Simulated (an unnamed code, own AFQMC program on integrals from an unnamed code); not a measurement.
**TiC (singlet): AFQMC on the coupled-cluster ladder at distance Ti1–C2 = 1.262 Å, def2-SVP**

How near does AFQMC come to the top of the ladder for TiC (singlet)?

Program: unnamed code, Gaussian basis, and an in-house AFQMC program on its integrals; all values are calculated. Level of theory: def2-SVP, frozen cores. These are calculated values, not measurements.

The runs, in order: PBE (unrestricted); r2SCAN (unrestricted); PBE0 (unrestricted); B3LYP (unrestricted); wB97M-V (unrestricted); B2PLYP (unrestricted); CCSD(T) on RHF; CCSDT(Q) on RHF; Phaseless AFQMC, CISD trial on RHF; Phaseless AFQMC, single-determinant trial on RHF; Free-projection AFQMC, CISD trial on RHF; UHF.

9 further runs of the same task are left out: 9 that didn't finish.

### Step 1. What is computed

The geometry derives from a PBE0/def2-TZVP stationary point (not a proven minimum). One bond is set to the value named and the two fragments are kept rigid.

2 atoms, charge 0, spin multiplicity 1.

Atoms are counted from 1 here; the program's logs count them from 0.

Bond lengths: Ti1–C2 1.262 Å.

### Step 2. PBE (unrestricted)

in.yaml reads:

```yaml
crystal:
  periodic: [false, false, false]
  atoms:
    - {symbol: Ti, position_ang: [0.000000, 0.000000, 0.000000]}
    - {symbol: C, position_ang: [0.000000, 0.000000, 1.262000]}
basis:
  gaussian: {orbitals: def2-SVP}
magnetization: {spin_polarized: true, initial_magnetization: 0}
hamiltonian: {xc: {name: PBE}}
output: {orbitals: {seedname: orbitals}}
```

Run with:

```bash
dft run in.yaml --threads 1 --pin off --events-out ev --progress --plain --max-ram 1382MiB
```

The log of the run:

```text
Functional definition: PBE
  name "PBE"
  cite "Perdew, Burke & Ernzerhof, Phys. Rev. Lett. 77, 3865 (1996) doi:10.1103/PhysRevLett.77.3865"
  parent pbe
  parameter kappa = 0.804
  parameter beta = 0.06672455060314922
  exchange = pbe_x(kappa = kappa, mu = beta*pi^2/3)
  correlation = pbe_c(beta = beta)
538 factors; their error is unknown
mean field evaluation 1: about -24118.7861 eV, gradient 4.5e1 eV
mean field evaluation 2: about -24033.5522 eV, gradient 1.0e2 eV
mean field evaluation 4: about -24126.3997 eV, gradient 3.1e1 eV
mean field evaluation 8: about -24130.3730 eV, gradient 1.1e-2 eV
mean field evaluation 16: about -24130.3508 eV, gradient 2.8e-5 eV
mean field evaluation 32: about -24130.3046 eV, gradient 1.2e0 eV
mean field evaluation 64: about -24129.3861 eV, gradient 5.8e0 eV
mean field -24130.35081524 eV, -886.7740363207 hartree, gradient 6.7e-7 eV, S^2 0.000000; 4 other end points of the search recorded, 0 dependent functions left out
reference -24130.35086111 eV, -886.7740380064 hartree; 14, 14 occupied and 31, 31 virtual orbitals, 538 factors
Total energy: -24130.35086111 eV, -886.7740380064 hartree
```

Run time: 2.6 s. Hardware: 1 thread of Intel Xeon 6975P-C (Granite Rapids), shared host.

From the report: ⟨S²⟩ of the determinant 0.000 (pure singlet: 0.00).

### Step 3. r2SCAN (unrestricted)

Changes to in.yaml since step 2:

```diff
@@ -8,3 +8,2 @@
 magnetization: {spin_polarized: true, initial_magnetization: 0}
-hamiltonian: {xc: {name: PBE}}
-output: {orbitals: {seedname: orbitals}}
+hamiltonian: {xc: {name: r2SCAN}}
```

The command is unchanged.

The log of the run:

```text
Functional definition: r2SCAN
  name "r2SCAN"
  cite "Furness, Kaplan, Ning, Perdew & Sun, J. Phys. Chem. Lett. 11, 8208 (2020) doi:10.1021/acs.jpclett.0c02405"
  cite "Furness, Kaplan, Ning, Perdew & Sun, J. Phys. Chem. Lett. 11, 9248 (2020) doi:10.1021/acs.jpclett.0c03077"
  parent r2scan
  parameter k0 = 0.174
  parameter k1 = 0.065
  parameter a1 = 4.9479
  exchange = r2scan_x(k0 = k0, k1 = k1, a1 = a1)
  correlation = r2scan_c
538 factors; their error is unknown
mean field evaluation 1: about -24126.2786 eV, gradient 4.1e1 eV
mean field evaluation 2: about -24109.2222 eV, gradient 6.2e1 eV
mean field evaluation 4: about -24134.9519 eV, gradient 1.6e1 eV
mean field evaluation 8: about -24136.0168 eV, gradient 1.4e-1 eV
mean field evaluation 16: about -24136.0094 eV, gradient 1.2e0 eV
mean field evaluation 32: about -24136.0192 eV, gradient 7.5e-6 eV
mean field evaluation 64: about -24134.1096 eV, gradient 1.3e1 eV
mean field -24136.01918140 eV, -886.9823449351 hartree, gradient 5.0e-6 eV, S^2 0.082714; 6 other end points of the search recorded, 0 dependent functions left out
reference -24136.01921184 eV, -886.9823460536 hartree; 14, 14 occupied and 31, 31 virtual orbitals, 538 factors
Total energy: -24136.01921184 eV, -886.9823460536 hartree
```

Wall time 6.5 s (1 thread of Intel Xeon 6975P-C (Granite Rapids), shared host).

From the report: ⟨S²⟩ of the determinant 0.083 (pure singlet: 0.00).

### Step 4. PBE0 (unrestricted)

Changes to in.yaml since step 3:

```diff
@@ -8,2 +8,3 @@
 magnetization: {spin_polarized: true, initial_magnetization: 0}
-hamiltonian: {xc: {name: r2SCAN}}
+hamiltonian: {xc: {name: PBE0}}
+output: {orbitals: {seedname: orbitals}}
```

Same command.

The log of the run:

```text
Functional definition: PBE0
  name "PBE0"
  cite "Adamo & Barone, J. Chem. Phys. 110, 6158 (1999) doi:10.1063/1.478522"
  cite "Perdew, Burke & Ernzerhof, Phys. Rev. Lett. 77, 3865 (1996) doi:10.1103/PhysRevLett.77.3865"
  parent pbe
  parameter a = 0.25
  parameter kappa = 0.804
  parameter beta = 0.06672455060314922
  exchange = (1 - a)*pbe_x(kappa = kappa, mu = beta*pi^2/3) + a*exact_x
  correlation = pbe_c(beta = beta)
496 factors; integrals over basis functions are off by at most 1.1e-3 eV
mean field evaluation 1: about -24121.3189 eV, gradient 4.3e1 eV
mean field evaluation 2: about -24107.3822 eV, gradient 5.9e1 eV
mean field evaluation 4: about -24130.6314 eV, gradient 8.3e0 eV
mean field evaluation 8: about -24130.9447 eV, gradient 5.0e-1 eV
mean field evaluation 16: about -24130.9470 eV, gradient 2.6e-4 eV
mean field -24130.94701179 eV, -886.7959461398 hartree, gradient 2.2e-5 eV, S^2 0.000000; 2 other end points of the search recorded, 0 dependent functions left out
reference -24130.94704847 eV, -886.7959474879 hartree; 14, 14 occupied and 31, 31 virtual orbitals, 496 factors
Total energy: -24130.94704847 eV, -886.7959474879 hartree
```

Run time: 1.3 s. Hardware: 1 thread of Intel Xeon 6975P-C (Granite Rapids), shared host.

From the report: ⟨S²⟩ of the determinant 0.000 (pure singlet: 0.00).

### Step 5. B3LYP (unrestricted)

Changes to in.yaml since step 4:

```diff
@@ -8,3 +8,2 @@
 magnetization: {spin_polarized: true, initial_magnetization: 0}
-hamiltonian: {xc: {name: PBE0}}
-output: {orbitals: {seedname: orbitals}}
+hamiltonian: {xc: {name: B3LYP}}
```

The command is unchanged.

The log of the run:

```text
Functional definition: B3LYP
  name "B3LYP"
  cite "Stephens, Devlin, Chabalowski & Frisch, J. Phys. Chem. 98, 11623 (1994) doi:10.1021/j100096a001"
  cite "Becke, Phys. Rev. A 38, 3098 (1988) doi:10.1103/PhysRevA.38.3098"
  cite "Lee, Yang & Parr, Phys. Rev. B 37, 785 (1988) doi:10.1103/PhysRevB.37.785"
  cite "Vosko, Wilk & Nusair, Can. J. Phys. 58, 1200 (1980) doi:10.1139/p80-159"
  parameter a0 = 0.2
  parameter ax = 0.72
  parameter ac = 0.81
  exchange = (1 - a0 - ax)*slater_x + ax*b88_x + a0*exact_x
  correlation = (1 - ac)*vwn_rpa_c + ac*lyp_c
496 factors; integrals over basis functions are off by at most 1.1e-3 eV
mean field evaluation 1: about -24127.5878 eV, gradient 4.4e1 eV
mean field evaluation 2: about -24094.0793 eV, gradient 7.3e1 eV
mean field evaluation 4: about -24138.0055 eV, gradient 2.9e0 eV
mean field evaluation 8: about -24138.0975 eV, gradient 3.1e-1 eV
mean field evaluation 16: about -24138.0984 eV, gradient 1.1e-4 eV
mean field -24138.09838307 eV, -887.0587541873 hartree, gradient 1.6e-5 eV, S^2 0.000000; 2 other end points of the search recorded, 0 dependent functions left out
reference -24138.09858131 eV, -887.0587614724 hartree; 14, 14 occupied and 31, 31 virtual orbitals, 496 factors
Total energy: -24138.09858131 eV, -887.0587614724 hartree
```

Run time: 1.1 s. Hardware: 1 thread of Intel Xeon 6975P-C (Granite Rapids), shared host.

From the report: ⟨S²⟩ of the determinant 0.000 (pure singlet: 0.00).

### Step 6. wB97M-V (unrestricted)

Changes to in.yaml since step 5:

```diff
@@ -8,2 +8,3 @@
 magnetization: {spin_polarized: true, initial_magnetization: 0}
-hamiltonian: {xc: {name: B3LYP}}
+hamiltonian: {xc: {name: wB97M-V}}
+output: {orbitals: {seedname: orbitals}}
```

The command is unchanged.

The log of the run:

```text
Functional definition: wB97M-V
  name "wB97M-V"
  cite "Mardirossian & Head-Gordon, J. Chem. Phys. 144, 214110 (2016) doi:10.1063/1.4952647"
  cite "Becke, J. Chem. Phys. 107, 8554 (1997) doi:10.1063/1.475007"
  cite "Vydrov & Van Voorhis, J. Chem. Phys. 133, 244103 (2010) doi:10.1063/1.3521275"
  # Of w^i u^j: cxij and so on, Table III.
  parameter omega = 0.3/bohr
  parameter cx = 0.15
  parameter cx01 = 1.007
  parameter cx10 = 0.259
  parameter css00 = 0.443
  parameter css04 = -1.437
  parameter css10 = -4.535
  parameter css20 = -3.390
  parameter css43 = 4.278
  parameter cos00 = 1.000
  parameter cos10 = 1.358
  parameter cos20 = 2.924
  parameter cos21 = -8.812
  parameter cos60 = -1.390
  parameter cos61 = 9.142
  parameter b = 6.0
  parameter c = 0.01
  gx(w, u) = 1 - cx + cx01*u + cx10*w
  gss(w, u) = css00 + css04*u^4 + css10*w + css20*w^2 + css43*w^4*u^3
  gos(w, u) = cos00 + cos10*w + (cos20 + cos21*u)*w^2 + (cos60 + cos61*u)*w^6
  exchange = spin_sum(e_x_unif_sr(omega)*gx(b97_w, b97_u_x)) + cx*exact_x_sr(omega) + exact_x_lr(omega)
  correlation = spin_sum(e_c_pw_mod_same_spin*gss(b97_w, b97_u_same))
      + integral(e_c_pw_mod_opposite_spin*gos(b97_w_opposite, b97_u_opposite)) + vv10(b, c)
496 factors; integrals over basis functions are off by at most 1.1e-3 eV
96 factors; integrals over basis functions are off by at most 2.5e-4 eV
mean field evaluation 1: about -24128.4066 eV, gradient 3.9e1 eV
mean field evaluation 2: about -24129.8968 eV, gradient 3.6e1 eV
mean field evaluation 4: about -24135.9658 eV, gradient 2.0e0 eV
mean field evaluation 8: about -24136.0382 eV, gradient 1.4e-1 eV
mean field evaluation 16: about -24136.0393 eV, gradient 5.2e-4 eV
mean field -24136.03934957 eV, -886.9830861017 hartree, gradient 3.1e-5 eV, S^2 0.000000; 2 other end points of the search recorded, 0 dependent functions left out
reference -24136.03940269 eV, -886.9830880536 hartree; 14, 14 occupied and 31, 31 virtual orbitals, 496 factors
Total energy: -24136.03940269 eV, -886.9830880536 hartree
```

It took 3.9 s on 1 thread of Intel Xeon 6975P-C (Granite Rapids), shared host.

From the report: ⟨S²⟩ of the determinant 0.000 (pure singlet: 0.00).

### Step 7. B2PLYP (unrestricted)

Changes to in.yaml since step 6:

```diff
@@ -8,3 +8,3 @@
 magnetization: {spin_polarized: true, initial_magnetization: 0}
-hamiltonian: {xc: {name: wB97M-V}}
-output: {orbitals: {seedname: orbitals}}
+hamiltonian: {xc: {name: B2PLYP}}
+correlation: {electrons: outside_noble_gas}
```

Same command.

The log of the run:

```text
Functional definition: B2PLYP
  name "B2PLYP"
  cite "Grimme, J. Chem. Phys. 124, 034108 (2006) doi:10.1063/1.2148954"
  cite "Becke, Phys. Rev. A 38, 3098 (1988) doi:10.1103/PhysRevA.38.3098"
  cite "Lee, Yang & Parr, Phys. Rev. B 37, 785 (1988) doi:10.1103/PhysRevB.37.785"
  parameter a = 0.53
  parameter c = 0.27
  exchange = (1 - a)*b88_x + a*exact_x
  correlation = (1 - c)*lyp_c + c*(mp2_os + mp2_ss)
496 factors; integrals over basis functions are off by at most 1.1e-3 eV
mean field evaluation 1: about -24118.8561 eV, gradient 4.1e1 eV
mean field evaluation 2: about -24119.0934 eV, gradient 4.1e1 eV
mean field evaluation 4: about -24126.5783 eV, gradient 1.3e1 eV
mean field evaluation 8: about -24127.3112 eV, gradient 4.1e-1 eV
mean field evaluation 16: about -24127.3166 eV, gradient 1.0e-3 eV
mean field evaluation 32: about -24127.3095 eV, gradient 3.1e-1 eV
mean field -24127.31657715 eV, -886.6625301277 hartree, gradient 5.3e-6 eV, S^2 0.000000; 6 other end points of the search recorded, 0 dependent functions left out
10 core orbitals not correlated: weight in the atoms' cores, before any rotation towards them, 0.973 or more for the frozen orbitals, at most 0.011 for the correlated occupied ones
reference -24127.31670326 eV, -886.6625347623 hartree; 4, 4 occupied and 31, 31 virtual orbitals, 496 factors
second order -7.75882085 eV of doubles, -0.00000000 eV of singles
Total energy: -24129.41158489 eV, -886.7395202423 hartree
```

Run time: 2.5 s. Hardware: 1 thread of Intel Xeon 6975P-C (Granite Rapids), shared host.

From the report: ⟨S²⟩ of the determinant 0.000 (pure singlet: 0.00).

### Step 8. CCSD(T) on RHF

in.yaml reads:

```yaml
crystal:
  periodic: [false, false, false]
  atoms:
    - {symbol: Ti, position_ang: [0.000000, 0.000000, 0.000000]}
    - {symbol: C, position_ang: [0.000000, 0.000000, 1.262000]}
basis:
  gaussian: {orbitals: def2-SVP}
magnetization: {spin_polarized: false}
correlation: {method: ccsd_t, electrons: outside_noble_gas, hamiltonian_folder: ham}
```

Launched as before.

The log of the run:

```text
Functional definition: HF
  name "HF"
  cite "Fock, Z. Phys. 61, 126 (1930) doi:10.1007/BF01340294"
  parent pbe
  exchange = exact_x
  correlation = 0
496 factors; integrals over basis functions are off by at most 1.1e-3 eV
mean field evaluation 1: about -24096.4279 eV, gradient 5.0e1 eV
mean field evaluation 2: about -24096.4344 eV, gradient 5.0e1 eV
mean field evaluation 4: about -24102.1279 eV, gradient 7.7e0 eV
mean field evaluation 8: about -24102.3358 eV, gradient 3.0e-1 eV
mean field evaluation 16: about -24102.1225 eV, gradient 7.7e0 eV
mean field evaluation 32: about -24096.6595 eV, gradient 3.6e-1 eV
mean field evaluation 64: about -24095.7559 eV, gradient 5.8e-3 eV
mean field -24102.33940040 eV, -885.7446358122 hartree, gradient 6.5e-6 eV, S^2 0.000000; 0 other end points of the search recorded, 0 dependent functions left out
10 core orbitals not correlated: weight in the atoms' cores, before any rotation towards them, 0.973 or more for the frozen orbitals, at most 0.013 for the correlated occupied ones
reference -24102.33940040 eV, -885.7446358122 hartree; 4, 4 occupied and 31, 31 virtual orbitals, 496 factors
second order -5.85157588 eV of doubles, -0.00000000 eV of singles
cycle   1  -5.63529967 eV  change    2.2e-1 eV  update   9.3e-2
cycle   2  -5.89501628 eV  change   -2.6e-1 eV  update   3.0e-2
cycle   3  -5.95613164 eV  change   -6.1e-2 eV  update   1.8e-2
cycle   4  -5.95266788 eV  change    3.5e-3 eV  update   5.4e-3
cycle   5  -5.95353216 eV  change   -8.6e-4 eV  update   2.9e-3
cycle   6  -5.95299424 eV  change    5.4e-4 eV  update   1.4e-3
cycle   7  -5.95340186 eV  change   -4.1e-4 eV  update   9.3e-4
cycle   8  -5.95380229 eV  change   -4.0e-4 eV  update   4.6e-4
cycle   9  -5.95364914 eV  change    1.5e-4 eV  update   1.7e-4
cycle  10  -5.95367799 eV  change   -2.9e-5 eV  update   6.6e-5
cycle  11  -5.95368368 eV  change   -5.7e-6 eV  update   2.4e-5
cycle  12  -5.95366956 eV  change    1.4e-5 eV  update   1.0e-5
cycle  13  -5.95366630 eV  change    3.3e-6 eV  update   3.0e-6
perturbative correction -0.30004010 eV, -0.0110262704 hartree
Total energy: -24108.59310680 eV, -885.9744552838 hartree
```

It took 0.45 s on 1 thread of Intel Xeon 6975P-C (Granite Rapids), shared host.

From the report: correlation -6.2537 eV; T1 0.030; largest double amplitude 0.06.

This run also writes the integrals to the folder ham.

### Step 9. CCSDT(Q) on RHF

Changes to in.yaml since step 8:

```diff
@@ -8,2 +8,2 @@
 magnetization: {spin_polarized: false}
-correlation: {method: ccsd_t, electrons: outside_noble_gas, hamiltonian_folder: ham}
+correlation: {method: ccsdt_q, electrons: outside_noble_gas}
```

Same command.

The log of the run:

```text
Functional definition: HF
  name "HF"
  cite "Fock, Z. Phys. 61, 126 (1930) doi:10.1007/BF01340294"
  parent pbe
  exchange = exact_x
  correlation = 0
863 factors; integrals over basis functions are off by at most 1.1e-7 eV
mean field evaluation 1: about -24096.4263 eV, gradient 5.0e1 eV
mean field evaluation 2: about -24096.4336 eV, gradient 5.0e1 eV
mean field evaluation 4: about -24102.1272 eV, gradient 7.7e0 eV
mean field evaluation 8: about -24102.3384 eV, gradient 1.7e-1 eV
mean field evaluation 16: about -24102.1213 eV, gradient 7.7e0 eV
mean field evaluation 32: about -24096.6644 eV, gradient 4.5e-2 eV
mean field evaluation 64: about -24095.7560 eV, gradient 1.5e-3 eV
mean field -24102.33946407 eV, -885.7446381522 hartree, gradient 4.6e-6 eV, S^2 0.000000; 0 other end points of the search recorded, 0 dependent functions left out
10 core orbitals not correlated: weight in the atoms' cores, before any rotation towards them, 0.973 or more for the frozen orbitals, at most 0.013 for the correlated occupied ones
reference -24102.33946407 eV, -885.7446381522 hartree; 4, 4 occupied and 31, 31 virtual orbitals, 863 factors
second order -5.85158726 eV of doubles, -0.00000000 eV of singles
cycle   1  -5.63530310 eV  change    2.2e-1 eV  update   1.1e-1
cycle   2  -6.06920173 eV  change   -4.3e-1 eV  update   4.9e-2
cycle   3  -6.29121298 eV  change   -2.2e-1 eV  update   2.5e-2
cycle   4  -6.27109780 eV  change    2.0e-2 eV  update   9.3e-3
cycle   5  -6.25823462 eV  change    1.3e-2 eV  update   5.9e-3
cycle   6  -6.26343461 eV  change   -5.2e-3 eV  update   3.1e-3
cycle   7  -6.27092309 eV  change   -7.5e-3 eV  update   2.3e-3
cycle   8  -6.26925687 eV  change    1.7e-3 eV  update   1.2e-3
cycle   9  -6.26826185 eV  change    1.0e-3 eV  update   7.2e-4
cycle  10  -6.26850595 eV  change   -2.4e-4 eV  update   3.7e-4
cycle  11  -6.26838480 eV  change    1.2e-4 eV  update   1.9e-4
cycle  12  -6.26866996 eV  change   -2.9e-4 eV  update   9.1e-5
cycle  13  -6.26862890 eV  change    4.1e-5 eV  update   3.8e-5
cycle  14  -6.26860942 eV  change    1.9e-5 eV  update   1.8e-5
cycle  15  -6.26862038 eV  change   -1.1e-5 eV  update   9.5e-6
cycle  16  -6.26862435 eV  change   -4.0e-6 eV  update   4.9e-6
cycle  17  -6.26862709 eV  change   -2.7e-6 eV  update   2.3e-6
cycle  18  -6.26862927 eV  change   -2.2e-6 eV  update   1.2e-6
cycle  19  -6.26862884 eV  change    4.3e-7 eV  update   4.4e-7
perturbative correction -0.02174050 eV, -0.0007989485 hartree
Total energy: -24108.62983341 eV, -885.9758049615 hartree
```

Wall time 1.6 s (1 thread of Intel Xeon 6975P-C (Granite Rapids), shared host).

From the report: correlation -6.2904 eV; T1 0.029; largest double amplitude 0.06.

### Step 10. Phaseless AFQMC, CISD trial on RHF

It reads the integrals that the CCSD(T) run on this determinant wrote.

Run with:

```bash
afqmc ham --method phaseless --trial cisd --walkers 80 --populations 1 --least-time 40 --time-step 0.005 --steps-per-block 50 --equilibration-blocks 40 --max-blocks 300 --target-error 0.00034 --factor-cut 1e-05 --seed 4247 --release-times 0.24,0.6,1.2,2,3,4.2 --release-step 0.04 --release-every 4 --taylor-order 6
```

The log of the run:

```text
orbitals 35  electrons 4 4  factors 315 of 496
reference energy -885.74463581 Eh
CCSD correlation -0.21879319 Eh in 13 cycles, weight of the determinant in the CISD state 0.8908
energy of the start -885.963429 Eh
 block  time / (1/Eh)  mean weight  energy / Eh
     1     0.250  0.9988  -885.962151
     2     0.500  1.0009  -885.968411
     3     0.750  0.9995  -885.969890
     4     1.000  1.0007  -885.973410
     5     1.250  1.0003  -885.974468
     6     1.500  0.9990  -885.983374
     7     1.750  1.0004  -885.981513
     8     2.000  1.0016  -885.977684
     9     2.250  0.9995  -885.983704
    10     2.500  1.0002  -885.971817
    17     4.250  1.0017  -885.979840
    25     6.250  0.9999  -885.972702
    33     8.250  0.9987  -885.972641
    41    10.250  0.9979  -885.970246
    49    12.250  0.9987  -885.972794
    57    14.250  0.9997  -885.974734
    65    16.250  0.9988  -885.970759
    73    18.250  1.0009  -885.982189
    81    20.250  0.9993  -885.971424
    89    22.250  1.0005  -885.975756
    97    24.250  0.9995  -885.972727
   105    26.250  1.0013  -885.972326
   113    28.250  1.0014  -885.965682
   121    30.250  0.9971  -885.972685
   129    32.250  0.9994  -885.966483
   137    34.250  1.0017  -885.972063
   145    36.250  0.9989  -885.977828
   153    38.250  1.0001  -885.989881
   161    40.250  0.9976  -885.971266
   169    42.250  0.9983  -885.971302
   177    44.250  1.0014  -885.978654
   185    46.250  0.9999  -885.980663
   193    48.250  1.0028  -885.970200
   201    50.250  0.9982  -885.970403
   209    52.250  1.0022  -885.973013
   217    54.250  1.0001  -885.973784
   225    56.250  0.9995  -885.975317
   233    58.250  0.9996  -885.975052
   241    60.250  1.0006  -885.972271
   249    62.250  1.0006  -885.968163
   257    64.250  0.9990  -885.968484
   265    66.250  1.0008  -885.974410
   273    68.250  1.0008  -885.967847
   281    70.250  1.0009  -885.979808
   289    72.250  0.9985  -885.972917
   297    74.250  0.9988  -885.981299
   305    76.250  0.9989  -885.976116
   313    78.250  1.0013  -885.980404
   321    80.250  1.0006  -885.969141
   329    82.250  0.9983  -885.976973
   337    84.250  1.0001  -885.980004
blocks merged  error / Eh  count
     1  0.000372  300
     2  0.000464  150
     4  0.000547  75
     8  0.000646  37
    16  0.000717  18
    32  0.000898  9
released: time / (1/Eh)  energy / Eh  error  mean overlap
  0.24  -885.975685  0.000854  0.9996
  0.60  -885.975643  0.000756  1.0069
  1.20  -885.974877  0.000718  1.0239
  2.00  -885.975590  0.000701  1.0395
  3.00  -885.974837  0.000993  1.0692
  4.20  -885.975397  0.001842  1.0894
energy -885.975094 +/- 0.000717 Eh
```

Hardware: 1 thread of Intel Xeon 6975P-C (Granite Rapids), shared host.

Energy -24108.6105 ± 0.0195 eV. Caveats: constraint bias not in the error; error above the target. The error still grows with block length (0.0176 to 0.0244 eV), so the bar may be too small.

[end of part 1 of 2]
